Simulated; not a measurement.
## CaGe2Ru2: convergence with k mesh

Input of the first run (k mesh 2 × 2 × 3); the others differ in this setting and in those tied to it:

File input.yaml:

```yaml
crystal:
  lattice:
    - [-2.1305751082, 2.1305751082, 4.9843922879]
    - [2.1305751082, -2.1305751082, 4.9843922879]
    - [2.1305751082, 2.1305751082, -4.9843922879]
  atoms:
    - { symbol: Ru, position: [0.243208, 0.751142, 0.495147] }
    - { symbol: Ru, position: [0.760087, 0.255772, 0.511441] }
    - { symbol: Ge, position: [0.63262, 0.639315, -0.006858] }
    - { symbol: Ge, position: [0.357595, 0.365472, -0.011988] }
    - { symbol: Ca, position: [-0.002112, -0.008762, -0.010135] }
hamiltonian:
  xc: r2scan
  pseudopotentials: { kind: nc }
kpoints:
  mp_grid: { grid: [2, 2, 3] }
scf:
  occupations: { method: gaussian, width: 0.1 }
output:
  forces: true
  stress: true
  eigenvalues: true
```

Potentials or basis: NC.

Command:

```console
$ dft run input.yaml --threads 2 --pin off --max-ram 5632MiB --backend cpu --events-out ev --progress --plain --runs-dir out
```

The cell isn't the ideal one: atoms moved at random, drawn with an rms of 0.05 Å.

The cell comes from a database or a generator and needn't be the stable form of this composition.

Hardware: 2 threads of Arm Neoverse V2 (shared host).

Q: The values tried are 2 × 2 × 3, 3 × 3 × 3, 3 × 3 × 4, 4 × 4 × 5, 5 × 5 × 6, 6 × 6 × 8, 8 × 8 × 10, loosest first. From which on does the pressure stay within 0.1 GPa of the tightest run that finished?

A: From 3 × 3 × 3 on.

```
    k mesh  energy less the tightest run, at zero smearing (meV/atom)  pressure (GPa)  largest force (eV/Å)  SCF cycles  CPU time (s)  peak memory (GiB)
 2 × 2 × 3                                                      18.76            1.29                 1.044          12            69                  2
 3 × 3 × 3                                                      -1.09            0.79                 1.023          11            91                  2
 3 × 3 × 4                                                      -0.04            0.83                 1.083          11           110                  2
 4 × 4 × 5                                                      -3.13            0.73                 1.124          12           220                2.2
 5 × 5 × 6                                                      -0.28            0.72                 1.118          11           340                2.4
 6 × 6 × 8                                                       0.00            0.73                 1.088          12           720                2.9
8 × 8 × 10                                      timed out after 600 s               -                     -           -             -                  -
```

Against the tightest run, the energy stays within 1 meV/atom from 5 × 5 × 6 on. Not settled before the last step: the largest force (to 0.005 eV/Å). Meshes of other sizes hit other points, so gaps and Fermi surfaces needn't settle smoothly. The tightest run that finished is the yardstick and may itself not be fully converged.

